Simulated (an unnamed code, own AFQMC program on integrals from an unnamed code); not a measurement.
**Cu+ (triplet): AFQMC on the coupled-cluster ladder, def2-SVP**

How near does AFQMC come to the top of the ladder for Cu+ (triplet)?

Program: unnamed code, Gaussian basis, and an in-house AFQMC program on its integrals; all values are calculated. Level of theory: def2-SVP, frozen cores. These are calculated values, not measurements.

Plan: Full CI; PBE (unrestricted); r2SCAN (unrestricted); CCSD(T) on UHF; PBE0 (unrestricted); B3LYP (unrestricted); wB97M-V (unrestricted); B2PLYP (unrestricted); Full CI; Full CI (quintet); CCSDT(Q) on UHF; CCSDTQ on UHF; CCSD(T) on UHF; CCSD(T) on UHF; PBE (unrestricted); r2SCAN (unrestricted); PBE0 (unrestricted); B3LYP (unrestricted); wB97M-V (unrestricted); B2PLYP (unrestricted); Phaseless AFQMC, CISD trial on UHF.

1 further run of the same task is left out (it didn't finish).

**1. The atom**

A free atom, in its lowest state of this spin that the program finds.

1 atom, charge 1, spin multiplicity 3.

**2. Full CI**

in.yaml reads:

```yaml
crystal:
  periodic: [false, false, false]
  atoms:
    - {symbol: Cu, position_ang: [0.000000, 0.000000, 0.000000]}
basis:
  gaussian: {orbitals: def2-SVP}
total_charge: 1
magnetization: {spin_polarized: false, initial_magnetization: 2}
correlation: {method: fci, electrons: outside_noble_gas}
```

Run with:

```bash
> dft run in.yaml --threads 1 --pin off --events-out ev --progress --plain --max-ram 24576MiB --backend cuda --devices 0, --max-vram 18GiB
```

The program printed, shortened:

```text
Functional definition: HF
  name "HF"
  cite "Fock, Z. Phys. 61, 126 (1930) doi:10.1007/BF01340294"
  parent pbe
[...]
327 factors; integrals over basis functions are off by at most 4.0e-8 eV
[...]
mean field -44583.25335546 eV, -1638.4043411988 hartree, gradient 2.1e-6 eV, S^2 2.000000; 12 other end points of the search recorded, 0 dependent functions left out
[...]
determinant -44583.25335546 eV, -1638.4043411988 hartree, with singles and doubles -44587.97876282 eV, -1638.5779967161 hartree
determinant -44583.25323453 eV, -1638.4043367546 hartree, with singles and doubles -44587.97890640 eV, -1638.5780019928 hartree
determinant -44583.25335546 eV, -1638.4043411988 hartree, with singles and doubles -44587.97886310 eV, -1638.5780004013 hartree
determinant -44583.25323453 eV, -1638.4043367546 hartree, with singles and doubles -44587.97900232 eV, -1638.5780055175 hartree
9 core orbitals not correlated: weight in the atoms' cores, before any rotation towards them, 1.000 or more for the frozen orbitals, at most 0.000 for the correlated occupied ones
reference -44583.25335546 eV, -1638.4043411988 hartree; 6, 4 occupied and 16, 18 virtual orbitals, 327 factors
state -44588.10857503 eV, -1638.5827672267 hartree
9 core orbitals not correlated: weight in the atoms' cores, before any rotation towards them, 1.000 or more for the frozen orbitals, at most 0.000 for the correlated occupied ones
state -44588.10872735 eV, -1638.5827728244 hartree
Total energy: -44588.10872735 eV, -1638.5827728244 hartree
```

Run time: 2.1 min. Hardware: 1 × NVIDIA H100 80GB HBM3 with 1 thread of AMD EPYC 7R13 (Zen 3), shared host; peak host memory 1.6 GiB.

From the report: 86,684,920 determinants, symmetry B1g.

**3. PBE (unrestricted)**

in.yaml reads:

```yaml
crystal:
  periodic: [false, false, false]
  atoms:
    - {symbol: Cu, position_ang: [0.000000, 0.000000, 0.000000]}
basis:
  gaussian: {orbitals: def2-SVP}
total_charge: 1
magnetization: {spin_polarized: true, initial_magnetization: 2}
hamiltonian: {xc: {name: PBE}}
output: {orbitals: {seedname: orbitals}}
```

Run with:

```bash
> dft run in.yaml --threads 1 --pin off --events-out ev --progress --plain --max-ram 8192MiB --backend cpu
```

The program printed, shortened:

```text
Functional definition: PBE
  name "PBE"
  cite "Perdew, Burke & Ernzerhof, Phys. Rev. Lett. 77, 3865 (1996) doi:10.1103/PhysRevLett.77.3865"
  parent pbe
[...]
356 factors; their error is unknown
[...]
mean field -44615.02872127 eV, -1639.5720643542 hartree, gradient 9.6e-6 eV, S^2 2.000133; 19 other end points of the search recorded, 0 dependent functions left out
reference -44615.02879748 eV, -1639.5720671547 hartree; 15, 13 occupied and 16, 18 virtual orbitals, 356 factors
Total energy: -44615.02879748 eV, -1639.5720671547 hartree
```

Wall time 5.5 s (1 thread of AMD EPYC 7R13 (Zen 3), shared host); peak memory 1.6 GiB.

From the report: ⟨S²⟩ of the determinant 2.000 (pure triplet: 2.00).

**4. r2SCAN (unrestricted)**

in.yaml, as its differences from that of step 3:

```diff
@@ -8,3 +8,2 @@
 magnetization: {spin_polarized: true, initial_magnetization: 2}
-hamiltonian: {xc: {name: PBE}}
-output: {orbitals: {seedname: orbitals}}
+hamiltonian: {xc: {name: r2SCAN}}
```

Same command.

The program printed, shortened:

```text
Functional definition: r2SCAN
  name "r2SCAN"
  cite "Furness, Kaplan, Ning, Perdew & Sun, J. Phys. Chem. Lett. 11, 8208 (2020) doi:10.1021/acs.jpclett.0c02405"
  cite "Furness, Kaplan, Ning, Perdew & Sun, J. Phys. Chem. Lett. 11, 9248 (2020) doi:10.1021/acs.jpclett.0c03077"
  parent r2scan
[...]
356 factors; their error is unknown
[...]
mean field -44621.83643995 eV, -1639.8222434011 hartree, gradient 9.3e-6 eV, S^2 2.000300; 14 other end points of the search recorded, 0 dependent functions left out
reference -44621.83650841 eV, -1639.8222459170 hartree; 15, 13 occupied and 16, 18 virtual orbitals, 356 factors
Total energy: -44621.83650841 eV, -1639.8222459170 hartree
```

Wall time 13 s (1 thread of AMD EPYC 7R13 (Zen 3), shared host); peak memory 1.6 GiB.

From the report: ⟨S²⟩ of the determinant 2.000 (pure triplet: 2.00).

**5. CCSD(T) on UHF**

in.yaml, as its differences from that of step 4:

```diff
@@ -8,2 +8,2 @@
 magnetization: {spin_polarized: true, initial_magnetization: 2}
-hamiltonian: {xc: {name: r2SCAN}}
+correlation: {method: ccsd_t, electrons: outside_noble_gas, hamiltonian_folder: ham}
```

Run with:

```bash
> dft run in.yaml --threads 1 --pin off --events-out ev --progress --plain --max-ram 24576MiB --backend cuda --devices 0, --max-vram 18GiB
```

The program printed, shortened:

```text
Functional definition: HF
  name "HF"
  cite "Fock, Z. Phys. 61, 126 (1930) doi:10.1007/BF01340294"
  parent pbe
[...]
237 factors; integrals over basis functions are off by at most 2.1e-4 eV
[...]
mean field -44583.31008814 eV, -1638.4064260860 hartree, gradient 2.3e-6 eV, S^2 2.000518; 12 other end points of the search recorded, 0 dependent functions left out
determinant -44583.31008814 eV, -1638.4064260860 hartree, with singles and doubles -44588.03057270 eV, -1638.5799006941 hartree
determinant -44583.31007312 eV, -1638.4064255342 hartree, with singles and doubles -44588.03082800 eV, -1638.5799100762 hartree
determinant -44583.31008814 eV, -1638.4064260860 hartree, with singles and doubles -44588.03066206 eV, -1638.5799039780 hartree
determinant -44583.31007312 eV, -1638.4064255342 hartree, with singles and doubles -44588.03092390 eV, -1638.5799136004 hartree
9 core orbitals not correlated: weight in the atoms' cores, before any rotation towards them, 1.000 or more for the frozen orbitals, at most 0.000 for the correlated occupied ones
reference -44583.31008814 eV, -1638.4064260860 hartree; 6, 4 occupied and 16, 18 virtual orbitals, 237 factors
second order -4.89504762 eV of doubles, -0.00000000 eV of singles
cycle   1  -4.72057461 eV  change   -6.8e-7 eV  update   1.5e-6
perturbative correction -0.15643813 eV, -0.0057489953 hartree
Total energy: -44588.18710088 eV, -1638.5856529984 hartree
```

Run time: 22 s. Hardware: 1 × NVIDIA H100 80GB HBM3 with 1 thread of AMD EPYC 7R13 (Zen 3), shared host; peak host memory 1.6 GiB.

From the report: ⟨S²⟩ of the determinant 2.001 (pure triplet: 2.00); correlation -4.8770 eV; T1 0.008; largest double amplitude 0.03.

This run also writes the integrals to the folder ham.

**6. PBE0 (unrestricted)**

in.yaml, as its differences from that of step 5:

```diff
@@ -8,2 +8,3 @@
 magnetization: {spin_polarized: true, initial_magnetization: 2}
-correlation: {method: ccsd_t, electrons: outside_noble_gas, hamiltonian_folder: ham}
+hamiltonian: {xc: {name: PBE0}}
+output: {orbitals: {seedname: orbitals}}
```

Run with:

```bash
> dft run in.yaml --threads 1 --pin off --events-out ev --progress --plain --max-ram 8192MiB --backend cpu
```

The program printed, shortened:

```text
Functional definition: PBE0
  name "PBE0"
  cite "Adamo & Barone, J. Chem. Phys. 110, 6158 (1999) doi:10.1063/1.478522"
  cite "Perdew, Burke & Ernzerhof, Phys. Rev. Lett. 77, 3865 (1996) doi:10.1103/PhysRevLett.77.3865"
  parent pbe
[...]
237 factors; integrals over basis functions are off by at most 2.1e-4 eV
[...]
mean field -44615.93241876 eV, -1639.6052746244 hartree, gradient 8.8e-7 eV, S^2 2.000168; 10 other end points of the search recorded, 0 dependent functions left out
reference -44615.93247938 eV, -1639.6052768520 hartree; 15, 13 occupied and 16, 18 virtual orbitals, 237 factors
Total energy: -44615.93247938 eV, -1639.6052768520 hartree
```

It took 4.8 s on 1 thread of AMD EPYC 7R13 (Zen 3), shared host; peak memory 1.6 GiB.

From the report: ⟨S²⟩ of the determinant 2.000 (pure triplet: 2.00).

**7. B3LYP (unrestricted)**

in.yaml, as its differences from that of step 6:

```diff
@@ -8,3 +8,2 @@
 magnetization: {spin_polarized: true, initial_magnetization: 2}
-hamiltonian: {xc: {name: PBE0}}
-output: {orbitals: {seedname: orbitals}}
+hamiltonian: {xc: {name: B3LYP}}
```

Same command.

The program printed, shortened:

```text
Functional definition: B3LYP
  name "B3LYP"
  cite "Stephens, Devlin, Chabalowski & Frisch, J. Phys. Chem. 98, 11623 (1994) doi:10.1021/j100096a001"
  cite "Becke, Phys. Rev. A 38, 3098 (1988) doi:10.1103/PhysRevA.38.3098"
  cite "Lee, Yang & Parr, Phys. Rev. B 37, 785 (1988) doi:10.1103/PhysRevB.37.785"
  cite "Vosko, Wilk & Nusair, Can. J. Phys. 58, 1200 (1980) doi:10.1139/p80-159"
[...]
237 factors; integrals over basis functions are off by at most 2.1e-4 eV
[...]
mean field -44623.62712469 eV, -1639.8880498516 hartree, gradient 1.3e-6 eV, S^2 2.000130; 10 other end points of the search recorded, 0 dependent functions left out
reference -44623.62746475 eV, -1639.8880623483 hartree; 15, 13 occupied and 16, 18 virtual orbitals, 237 factors
Total energy: -44623.62746475 eV, -1639.8880623483 hartree
```

Wall time 5.5 s (1 thread of AMD EPYC 7R13 (Zen 3), shared host); peak memory 1.6 GiB.

From the report: ⟨S²⟩ of the determinant 2.000 (pure triplet: 2.00).

**8. wB97M-V (unrestricted)**

in.yaml, as its differences from that of step 7:

```diff
@@ -8,2 +8,3 @@
 magnetization: {spin_polarized: true, initial_magnetization: 2}
-hamiltonian: {xc: {name: B3LYP}}
+hamiltonian: {xc: {name: wB97M-V}}
+output: {orbitals: {seedname: orbitals}}
```

Same command.

The program printed, shortened:

```text
Functional definition: wB97M-V
  name "wB97M-V"
  cite "Mardirossian & Head-Gordon, J. Chem. Phys. 144, 214110 (2016) doi:10.1063/1.4952647"
  cite "Becke, J. Chem. Phys. 107, 8554 (1997) doi:10.1063/1.475007"
  cite "Vydrov & Van Voorhis, J. Chem. Phys. 133, 244103 (2010) doi:10.1063/1.3521275"
  # Of w^i u^j: cxij and so on, Table III.
[...]
  gx(w, u) = 1 - cx + cx01*u + cx10*w
  gss(w, u) = css00 + css04*u^4 + css10*w + css20*w^2 + css43*w^4*u^3
  gos(w, u) = cos00 + cos10*w + (cos20 + cos21*u)*w^2 + (cos60 + cos61*u)*w^6
[...]
      + integral(e_c_pw_mod_opposite_spin*gos(b97_w_opposite, b97_u_opposite)) + vv10(b, c)
237 factors; integrals over basis functions are off by at most 2.1e-4 eV
47 factors; integrals over basis functions are off by at most 2.2e-3 eV
[...]
mean field -44619.96556617 eV, -1639.7534900577 hartree, gradient 5.1e-6 eV, S^2 2.000283; 6 other end points of the search recorded, 0 dependent functions left out
reference -44619.96559531 eV, -1639.7534911287 hartree; 15, 13 occupied and 16, 18 virtual orbitals, 237 factors
Total energy: -44619.96559531 eV, -1639.7534911287 hartree
```

Run time: 11 s. Hardware: 1 thread of AMD EPYC 7R13 (Zen 3), shared host; peak memory 1.6 GiB.

From the report: ⟨S²⟩ of the determinant 2.000 (pure triplet: 2.00).

**9. B2PLYP (unrestricted)**

in.yaml, as its differences from that of step 8:

```diff
@@ -8,3 +8,3 @@
 magnetization: {spin_polarized: true, initial_magnetization: 2}
-hamiltonian: {xc: {name: wB97M-V}}
-output: {orbitals: {seedname: orbitals}}
+hamiltonian: {xc: {name: B2PLYP}}
+correlation: {electrons: outside_noble_gas}
```

The command is unchanged.

The program printed, shortened:

```text
Functional definition: B2PLYP
  name "B2PLYP"
  cite "Grimme, J. Chem. Phys. 124, 034108 (2006) doi:10.1063/1.2148954"
  cite "Becke, Phys. Rev. A 38, 3098 (1988) doi:10.1103/PhysRevA.38.3098"
  cite "Lee, Yang & Parr, Phys. Rev. B 37, 785 (1988) doi:10.1103/PhysRevB.37.785"
[...]
237 factors; integrals over basis functions are off by at most 2.1e-4 eV
[...]
mean field -44611.95447430 eV, -1639.4590878618 hartree, gradient 1.3e-7 eV, S^2 2.000275; 6 other end points of the search recorded, 0 dependent functions left out
9 core orbitals not correlated: weight in the atoms' cores, before any rotation towards them, 1.000 or more for the frozen orbitals, at most 0.000 for the correlated occupied ones
reference -44611.95478661 eV, -1639.4590993388 hartree; 6, 4 occupied and 16, 18 virtual orbitals, 237 factors
second order -5.69439643 eV of doubles, -0.00000000 eV of singles
Total energy: -44613.49227364 eV, -1639.5156009452 hartree
```

It took 7 s on 1 thread of AMD EPYC 7R13 (Zen 3), shared host; peak memory 1.6 GiB.

From the report: ⟨S²⟩ of the determinant 2.000 (pure triplet: 2.00).

**10. Full CI**

in.yaml reads:

```yaml
hamiltonian:
  integrals:
    folder: ../ham
correlation: {method: fci}
```

Run with:

```bash
> dft run in.yaml --threads 1 --pin off --events-out ev --progress --plain --max-ram 24576MiB --backend cuda --devices 0, --max-vram 18GiB
```

The program printed:

```text
Functional definition: HF
  name "HF"
  cite "Fock, Z. Phys. 61, 126 (1930) doi:10.1007/BF01340294"
  parent pbe
  exchange = exact_x
  correlation = 0
reference -44583.31008814 eV, -1638.4064260860 hartree; 6, 4 occupied and 16, 18 virtual orbitals, 237 factors
state -44588.16028921 eV, -1638.5846676878 hartree
Total energy: -44588.16028921 eV, -1638.5846676878 hartree
```

Wall time 68 s (1 × NVIDIA H100 80GB HBM3 with 1 thread of AMD EPYC 7R13 (Zen 3), shared host); peak host memory 1.6 GiB.

From the report: 68,226,620 determinants.

**11. Full CI (quintet)**

in.yaml reads:

```yaml
crystal:
  periodic: [false, false, false]
  atoms:
    - {symbol: Cu, position_ang: [0.000000, 0.000000, 0.000000]}
basis:
  gaussian: {orbitals: def2-SVP}
total_charge: 1
magnetization: {spin_polarized: false, initial_magnetization: 4}
correlation: {method: fci, electrons: outside_noble_gas}
```

Launched as before.

The program printed, shortened:

```text
Functional definition: HF
  name "HF"
  cite "Fock, Z. Phys. 61, 126 (1930) doi:10.1007/BF01340294"
  parent pbe
[...]
327 factors; integrals over basis functions are off by at most 4.0e-8 eV
[...]
mean field -44572.78146485 eV, -1638.0195063167 hartree, gradient 5.3e-8 eV, S^2 6.000000; 20 other end points of the search recorded, 0 dependent functions left out
[...]
determinant -44572.77610156 eV, -1638.0193092194 hartree, with singles and doubles -44575.94275734 eV, -1638.1356816730 hartree
determinant -44572.75143938 eV, -1638.0184029011 hartree, with singles and doubles -44575.92979049 eV, -1638.1352051501 hartree
determinant -44572.46201875 eV, -1638.0077668891 hartree, with singles and doubles -44575.90040052 eV, -1638.1341250885 hartree
determinant -44572.09457721 eV, -1637.9942636618 hartree, with singles and doubles -44575.58587467 eV, -1638.1225664768 hartree
determinant -44572.77610156 eV, -1638.0193092194 hartree, with singles and doubles -44575.95369641 eV, -1638.1360836766 hartree
determinant -44572.75143938 eV, -1638.0184029011 hartree, with singles and doubles -44575.93297793 eV, -1638.1353222865 hartree
determinant -44572.46201875 eV, -1638.0077668891 hartree, with singles and doubles -44575.92010270 eV, -1638.1348491304 hartree
determinant -44572.09457721 eV, -1637.9942636618 hartree, with singles and doubles -44575.61163651 eV, -1638.1235132071 hartree
9 core orbitals not correlated: weight in the atoms' cores, before any rotation towards them, 1.000 or more for the frozen orbitals, at most 0.000 for the correlated occupied ones
reference -44572.77610156 eV, -1638.0193092194 hartree; 7, 3 occupied and 15, 19 virtual orbitals, 327 factors
state -44576.15985899 eV, -1638.1436600113 hartree
Total energy: -44576.15985899 eV, -1638.1436600113 hartree
```

Wall time 1.8 min (1 × NVIDIA H100 80GB HBM3 with 1 thread of AMD EPYC 7R13 (Zen 3), shared host); peak host memory 1.6 GiB.

From the report: 32,827,904 determinants, symmetry B1u.

**12. CCSDT(Q) on UHF**

in.yaml reads:

```yaml
crystal:
  periodic: [false, false, false]
  atoms:
    - {symbol: Cu, position_ang: [0.000000, 0.000000, 0.000000]}
basis:
  gaussian: {orbitals: def2-SVP}
total_charge: 1
magnetization: {spin_polarized: true, initial_magnetization: 2}
correlation: {method: ccsdt_q, electrons: outside_noble_gas}
```

Launched as before.

The program printed, shortened:

```text
Functional definition: HF
  name "HF"
  cite "Fock, Z. Phys. 61, 126 (1930) doi:10.1007/BF01340294"
  parent pbe
[...]
327 factors; integrals over basis functions are off by at most 4.0e-8 eV
[...]
mean field -44583.31008920 eV, -1638.4064261252 hartree, gradient 2.3e-6 eV, S^2 2.000518; 12 other end points of the search recorded, 0 dependent functions left out
determinant -44583.31008920 eV, -1638.4064261252 hartree, with singles and doubles -44588.03059591 eV, -1638.5799015471 hartree
determinant -44583.31007418 eV, -1638.4064255732 hartree, with singles and doubles -44588.03085130 eV, -1638.5799109323 hartree
determinant -44583.31008920 eV, -1638.4064261252 hartree, with singles and doubles -44588.03068538 eV, -1638.5799048352 hartree
determinant -44583.31007418 eV, -1638.4064255732 hartree, with singles and doubles -44588.03094727 eV, -1638.5799144594 hartree
9 core orbitals not correlated: weight in the atoms' cores, before any rotation towards them, 1.000 or more for the frozen orbitals, at most 0.000 for the correlated occupied ones
reference -44583.31008920 eV, -1638.4064261252 hartree; 6, 4 occupied and 16, 18 virtual orbitals, 327 factors
second order -4.89507330 eV of doubles, -0.00000000 eV of singles
cycle   1  -4.60498671 eV  change    2.9e-1 eV  update   5.9e-2
[...]
cycle  13  -4.86687371 eV  change   -3.8e-7 eV  update   4.2e-7
perturbative correction 0.01960230 eV, 0.0007203712 hartree
Total energy: -44588.15736061 eV, -1638.5845600640 hartree
```

Wall time 12 s (1 × NVIDIA H100 80GB HBM3 with 1 thread of AMD EPYC 7R13 (Zen 3), shared host); peak host memory 1.6 GiB.

From the report: ⟨S²⟩ of the determinant 2.001 (pure triplet: 2.00); correlation -4.8473 eV; T1 0.006; largest double amplitude 0.03.

**13. CCSDTQ on UHF**

in.yaml, as its differences from that of step 12:

```diff
@@ -8,2 +8,2 @@
 magnetization: {spin_polarized: true, initial_magnetization: 2}
-correlation: {method: ccsdt_q, electrons: outside_noble_gas}
+correlation: {method: ccsdtq, electrons: outside_noble_gas}
```

The command is unchanged.

The program printed, shortened:

```text
Functional definition: HF
  name "HF"
  cite "Fock, Z. Phys. 61, 126 (1930) doi:10.1007/BF01340294"
  parent pbe
[...]
327 factors; integrals over basis functions are off by at most 4.0e-8 eV
[...]
mean field -44583.31008920 eV, -1638.4064261252 hartree, gradient 2.3e-6 eV, S^2 2.000518; 12 other end points of the search recorded, 0 dependent functions left out
determinant -44583.31008920 eV, -1638.4064261252 hartree, with singles and doubles -44588.03059591 eV, -1638.5799015471 hartree
determinant -44583.31007418 eV, -1638.4064255732 hartree, with singles and doubles -44588.03085130 eV, -1638.5799109323 hartree
determinant -44583.31008920 eV, -1638.4064261252 hartree, with singles and doubles -44588.03068538 eV, -1638.5799048352 hartree
determinant -44583.31007418 eV, -1638.4064255732 hartree, with singles and doubles -44588.03094727 eV, -1638.5799144594 hartree
9 core orbitals not correlated: weight in the atoms' cores, before any rotation towards them, 1.000 or more for the frozen orbitals, at most 0.000 for the correlated occupied ones
reference -44583.31008920 eV, -1638.4064261252 hartree; 6, 4 occupied and 16, 18 virtual orbitals, 327 factors
second order -4.89507330 eV of doubles, -0.00000000 eV of singles
cycle   1  -4.60498671 eV  change    2.9e-1 eV  update   5.9e-2
[...]
cycle  15  -4.85331373 eV  change    1.0e-6 eV  update   1.0e-6
Total energy: -44588.16340293 eV, -1638.5847821151 hartree
```

Wall time 22 s (1 × NVIDIA H100 80GB HBM3 with 1 thread of AMD EPYC 7R13 (Zen 3), shared host); peak host memory 1.6 GiB.

From the report: ⟨S²⟩ of the determinant 2.001 (pure triplet: 2.00); correlation -4.8533 eV; T1 0.006; largest double amplitude 0.03.

(Continued in part 2 of 2.)
